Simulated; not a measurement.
# InF: from a rough start to a minimum

Aim: relax InF from a cheap starting geometry, then compute its harmonic vibrations to see whether it is a minimum and to get the zero-point energy and entropy, and look at its orbitals and charge.

Program: an electronic-structure code, Gaussian basis. Level of theory: RKS PBE0-D4/def2-TZVP. These are calculated values, not measurements.

Levels to be run: relaxation at PBE-D4/def2-SVP; relaxation at PBE0-D4/def2-TZVP; harmonic vibrations at the same level; a single point in def2-TZVPP for the fields.

**What was measured.**

From Liu, Meijer, Perez-Rios, Phys. Chem. Chem. Phys. 22 (2020) 24191, for the gas of FIn: dipole moment 3.4 D.

How close the calculation comes is told below.

## Step 1: Starting geometry

SMILES `[F][In]`, 2 atoms, charge 0, spin multiplicity 1.

Atoms are counted from 1 here; the program's logs count them from 0.

Bond lengths: F1–In2 2.025 Å.

As a file:

```xyz
2
FIn
F     0.0000    0.0000    0.0000
In    0.0000    0.0000    2.0255
```

The start is a force-field geometry with small random shifts, so a cheaper pass at PBE-D4/def2-SVP comes first. In takes the def2 core potential; no spin-orbit term is included.

## Step 2: Optimising with PBE-D4/def2-SVP (cheap first pass)

The input, in.yaml:

```yaml
crystal:
  periodic: [false, false, false]
  atoms:
    - {symbol: F, position_ang: [0.000000, 0.000000, 0.000000]}
    - {symbol: In, position_ang: [0.000000, 0.000000, 2.025490]}
basis:
  gaussian: {orbitals: def2-SVP}
hamiltonian: {xc: pbe, dispersion: d4}
relax: {f_tol: 0.03, max_steps: 200}
```

Run with:

```
$ dft run in.yaml --threads 2 --pin off --events-out ev --progress --plain --max-ram 32768MiB --backend cpu
```

Output, cut to the lines that bear on the results:

```text
Functional definition: PBE
  name "PBE"
  cite "Perdew, Burke & Ernzerhof, Phys. Rev. Lett. 77, 3865 (1996) doi:10.1103/PhysRevLett.77.3865"
  parent pbe
[...]
464 factors; their error is unknown
[...]
mean field -7887.48960356 eV, -289.8598965982 hartree, gradient 9.3e-6 eV, S^2 0.000000; 0 other end points of the search recorded, 0 dependent functions left out
[...]
reference -7887.48963608 eV, -289.8598977936 hartree; 15, 15 occupied and 25, 25 virtual orbitals, 464 factors
relax step   1: F+E_penalty+E_count = -7887.51018884 eV  Δ(F+E_penalty+E_count) = +0.000e0 eV  max|allowed force component| = 1.512e-1 eV/Å  Δτ_max = 0.0000 Å  (25 SCF iters, accepted)
[...]
relax step   2: F+E_penalty+E_count = -7887.51085431 eV  Δ(F+E_penalty+E_count) = -6.655e-4 eV  max|allowed force component| = 1.013e-2 eV/Å  Δτ_max = 0.0041 Å  (27 SCF iters, accepted)
464 factors; their error is unknown
[...]
mean field -7887.49025775 eV, -289.8599206394 hartree, gradient 4.7e-6 eV, S^2 0.000000; 1 other end points of the search recorded, 0 dependent functions left out
[...]
reference -7887.49029029 eV, -289.8599218352 hartree; 15, 15 occupied and 25, 25 virtual orbitals, 464 factors
Total energy: -7887.51088685 eV, -289.8606787449 hartree
Atom 0 at    -0.000000     0.000000     0.004100 Å, force    -0.000000    -0.000000     0.010130 eV/Å
Atom 1 at     0.000000    -0.000000     2.021390 Å, force     0.000000     0.000000    -0.010130 eV/Å
Dipole moment:    -0.000000     0.000000     0.554594 e Å
```

Run time: 0.91 s. Hardware: 2 threads of AMD EPYC 7R13, shared host.

Along the way:

```tsv
step	energy from step 1 (eV)	largest force component (eV/Å)
1	0.0000	0.1512
2	-0.0007	0.0101
```

The bond:

```tsv
bond	before (Å)	after (Å)	change (Å)
F1–In2	2.025	2.017	-0.008
```

## Step 3: Relaxation at PBE0-D4/def2-TZVP

The input, in.yaml:

```yaml
crystal:
  periodic: [false, false, false]
  atoms:
    - {symbol: F, position_ang: [-0.000000, 0.000000, 0.004100]}
    - {symbol: In, position_ang: [0.000000, -0.000000, 2.021390]}
basis:
  gaussian: {orbitals: def2-TZVP}
hamiltonian: {xc: pbe0, dispersion: d4}
relax: {f_tol: 0.005, max_steps: 150}
```

Launched as before.

Output, cut to the lines that bear on the results:

```text
Functional definition: PBE0
  name "PBE0"
  cite "Adamo & Barone, J. Chem. Phys. 110, 6158 (1999) doi:10.1063/1.478522"
  cite "Perdew, Burke & Ernzerhof, Phys. Rev. Lett. 77, 3865 (1996) doi:10.1103/PhysRevLett.77.3865"
  parent pbe
[...]
637 factors; their error is unknown
[...]
mean field -7890.99964902 eV, -289.9888883897 hartree, gradient 7.1e-5 eV, S^2 0.000000; 0 other end points of the search recorded, 0 dependent functions left out
[...]
reference -7890.99967522 eV, -289.9888893528 hartree; 15, 15 occupied and 66, 66 virtual orbitals, 637 factors
relax step   1: F+E_penalty+E_count = -7891.01672232 eV  Δ(F+E_penalty+E_count) = +0.000e0 eV  max|allowed force component| = 3.725e-1 eV/Å  Δτ_max = 0.0000 Å  (26 SCF iters, accepted)
[...]
relax step   2: F+E_penalty+E_count = -7891.02105412 eV  Δ(F+E_penalty+E_count) = -4.332e-3 eV  max|allowed force component| = 6.575e-2 eV/Å  Δτ_max = 0.0098 Å  (29 SCF iters, accepted)
[...]
relax step   3: F+E_penalty+E_count = -7891.02118412 eV  Δ(F+E_penalty+E_count) = -1.300e-4 eV  max|allowed force component| = 1.398e-3 eV/Å  Δτ_max = 0.0020 Å  (31 SCF iters, accepted)
637 factors; their error is unknown
[...]
mean field -7891.00408707 eV, -289.9890514852 hartree, gradient 2.2e-5 eV, S^2 0.000000; 1 other end points of the search recorded, 0 dependent functions left out
[...]
reference -7891.00411303 eV, -289.9890524393 hartree; 15, 15 occupied and 66, 66 virtual orbitals, 637 factors
Total energy: -7891.02121008 eV, -289.9896807441 hartree
Atom 0 at     0.000000     0.000000     0.015883 Å, force     0.000000    -0.000000    -0.001398 eV/Å
Atom 1 at    -0.000000    -0.000000     2.009607 Å, force    -0.000000     0.000000     0.001398 eV/Å
Dipole moment:    -0.000000     0.000000     0.665973 e Å
```

It took 2.7 s on 2 threads of AMD EPYC 7R13, shared host.

Step by step:

```tsv
step	energy from step 1 (eV)	largest force component (eV/Å)
1	0.0000	0.3725
2	-0.0043	0.0657
3	-0.0045	0.0014
```

The bond:

```tsv
bond	before (Å)	after (Å)	change (Å)
F1–In2	2.017	1.994	-0.024
```

Mulliken charges of the relaxed molecule (report file):

```tsv
atom	value (e)
F1	-0.53
In2	0.53
```

## Step 4: Harmonic vibrations

The input, in.yaml:

```yaml
crystal:
  periodic: [false, false, false]
  atoms:
    - {symbol: F, position_ang: [0.000000, 0.000000, 0.015883]}
    - {symbol: In, position_ang: [-0.000000, -0.000000, 2.009607]}
basis:
  gaussian: {orbitals: def2-TZVP}
hamiltonian: {xc: pbe0, dispersion: d4}
phonons: {temperatures: {t_min: 298.15, t_max: 900, t_step: 200}}
```

The command is unchanged.

Output, cut to the lines that bear on the results:

```text
Functional definition: PBE0
  name "PBE0"
  cite "Adamo & Barone, J. Chem. Phys. 110, 6158 (1999) doi:10.1063/1.478522"
  cite "Perdew, Burke & Ernzerhof, Phys. Rev. Lett. 77, 3865 (1996) doi:10.1103/PhysRevLett.77.3865"
  parent pbe
[...]
637 factors; their error is unknown
[...]
mean field -7891.00408707 eV, -289.9890514853 hartree, gradient 7.7e-5 eV, S^2 0.000000; 0 other end points of the search recorded, 0 dependent functions left out
[...]
reference -7891.00411303 eV, -289.9890524393 hartree; 15, 15 occupied and 66, 66 virtual orbitals, 637 factors
[...]
637 factors; their error is unknown
[...]
mean field -7891.00408708 eV, -289.9890514854 hartree, gradient 1.3e-6 eV, S^2 0.000000; 0 other end points of the search recorded, 0 dependent functions left out
[...]
reference -7891.00411304 eV, -289.9890524395 hartree; 15, 15 occupied and 66, 66 virtual orbitals, 637 factors
[...]
637 factors; their error is unknown
[...]
mean field -7891.00404074 eV, -289.9890497826 hartree, gradient 1.3e-6 eV, S^2 0.000000; 0 other end points of the search recorded, 0 dependent functions left out
[...]
reference -7891.00406673 eV, -289.9890507376 hartree; 15, 15 occupied and 66, 66 virtual orbitals, 637 factors
[...]
637 factors; their error is unknown
mean field -7891.00402819 eV, -289.9890493213 hartree, gradient 1.3e-6 eV, S^2 0.000000; 0 other end points of the search recorded, 0 dependent functions left out
[...]
reference -7891.00405413 eV, -289.9890502744 hartree; 15, 15 occupied and 66, 66 virtual orbitals, 637 factors
Total energy: -7891.02121008 eV, -289.9896807441 hartree
Atom 0 at     0.000000     0.000000     0.015883 Å, force     0.000000    -0.000000    -0.001389 eV/Å
Atom 1 at     0.000000     0.000000     2.009607 Å, force    -0.000000     0.000000     0.001389 eV/Å
Dipole moment:    -0.000000    -0.000000     0.665972 e Å
Vibrations: 530.06 cm⁻¹, zero-point energy 0.032860 eV
```

It took 7.5 s on 2 threads of AMD EPYC 7R13, shared host.

Motions are named by where the mode's potential energy lies. Wavenumbers, unscaled:

```tsv
mode	cm⁻¹	motion
1	530	In–F stretch
```

Ideal gas, rigid rotor and harmonic oscillator at 298.15 K and 1 bar, with symmetry number 1:

```tsv
term	value
zero-point energy	0.8 kcal/mol
H(298) − E	3.0 kcal/mol
entropy, translation	169.9 J/(mol K)
entropy, rotation	63.9 J/(mol K)
entropy, vibration	2.5 J/(mol K)
entropy, total	236.2 J/(mol K)
```

## Step 5: Orbitals, density and potential

The input, in.yaml:

```yaml
crystal:
  periodic: [false, false, false]
  atoms:
    - {symbol: F, position_ang: [0.000000, 0.000000, 0.015883]}
    - {symbol: In, position_ang: [-0.000000, -0.000000, 2.009607]}
basis:
  gaussian: {orbitals: def2-TZVPP}
hamiltonian: {xc: pbe0, dispersion: d4}
output: {orbitals: {seedname: orbitals}}
```

Same command.

Output:

```text
Functional definition: PBE0
  name "PBE0"
  cite "Adamo & Barone, J. Chem. Phys. 110, 6158 (1999) doi:10.1063/1.478522"
  cite "Perdew, Burke & Ernzerhof, Phys. Rev. Lett. 77, 3865 (1996) doi:10.1103/PhysRevLett.77.3865"
  parent pbe
  parameter a = 0.25
  parameter kappa = 0.804
  parameter beta = 0.06672455060314922
  exchange = (1 - a)*pbe_x(kappa = kappa, mu = beta*pi^2/3) + a*exact_x
  correlation = pbe_c(beta = beta)
637 factors; their error is unknown
mean field evaluation 1: about -7887.5381 eV, gradient 4.5e1 eV
mean field evaluation 2: about -7828.6859 eV, gradient 1.9e2 eV
mean field evaluation 4: about -7890.9125 eV, gradient 3.8e0 eV
mean field evaluation 8: about -7891.0041 eV, gradient 1.9e-1 eV
mean field evaluation 16: about -7891.0041 eV, gradient 5.8e-6 eV
mean field -7891.00408709 eV, -289.9890514860 hartree, gradient 5.8e-6 eV, S^2 0.000000; 0 other end points of the search recorded, 0 dependent functions left out
reference -7891.00411305 eV, -289.9890524400 hartree; 15, 15 occupied and 66, 66 virtual orbitals, 637 factors
Total energy: -7891.02121010 eV, -289.9896807448 hartree
```

It took 0.6 s on 2 threads of AMD EPYC 7R13, shared host.

The fields below are evaluated on a grid from the run's orbitals.

Frontier orbitals at PBE0-D4/def2-TZVPP, with the share of their density that lies nearest to each atom:

```tsv
orbital	energy (eV)	lies on
HOMO-1	-9.48	F1 97 %
HOMO	-7.52	In2 73 %; F1 27 %
LUMO	-1.57	In2 89 %; F1 11 %
```

ELF in a plane through or near 2 of the atoms.

Ten even steps from '0' (0.00) to '9' (0.92):
```
0000000000000000001110000000
0000000000000000123443210000
0000000000000001245677641100
0000000000000001346678875310
0000000111110001345578887510
0000001233321111223457899841
0000012466653111232235899972
0000014688885112565434799983
0000025898887114877743689995
0000136896278126814853689995
0000136886278126804853589995
0000025899887115888743689995
0000014688885112565434799983
0000012466653111233335899972
0000001233321111223457899841
0000000011110001345678887510
0000000001000001346678875310
0000000000000001245677641100
0000000000000000134443210000
0000000000000000000100000000
```
The map spans 7.2 Å across and 5.2 Å up, centred on the molecule. Atoms in the plane (x, y in Å): F1 (-1.0, 0.0), In2 (1.0, 0.0).

On the surface of density 0.002 e/bohr³ the electrostatic potential runs, from the 1st to the 99th percentile, from -2.08 V near F1 to 1.93 V near In2.

## Step 6: What came out

```
                  quantity            value
               point group              C∞v
                     steps            2 + 3
shift from the start (rms)          0.016 Å
              total energy    -7891.0212 eV
           dispersion term          -17 meV
             dipole moment           3.20 D
                wavenumber         530 cm⁻¹
         zero-point energy     0.8 kcal/mol
       entropy at 298.15 K  236.2 J/(mol K)
                HOMO, LUMO  -7.52, -1.57 eV
```

What this shows: The atoms moved 0.016 Å (rms) from the start; F1–In2 went from 2.025 to 1.994 Å. All wavenumbers are real, so the end point is a minimum. The stiffest mode, 530 cm⁻¹, is an In–F stretch. The largest Mulliken charge, -0.53 e, sits on F1. The HOMO lies mostly on In2 73 %; F1 27 % and the LUMO on In2 89 %; F1 11 %.

A measured value is 3.4 D (Liu, Meijer, Perez-Rios, Phys. Chem. Chem. Phys. 22 (2020) 24191). The calculated dipole of 3.20 D is off by -0.20 D.
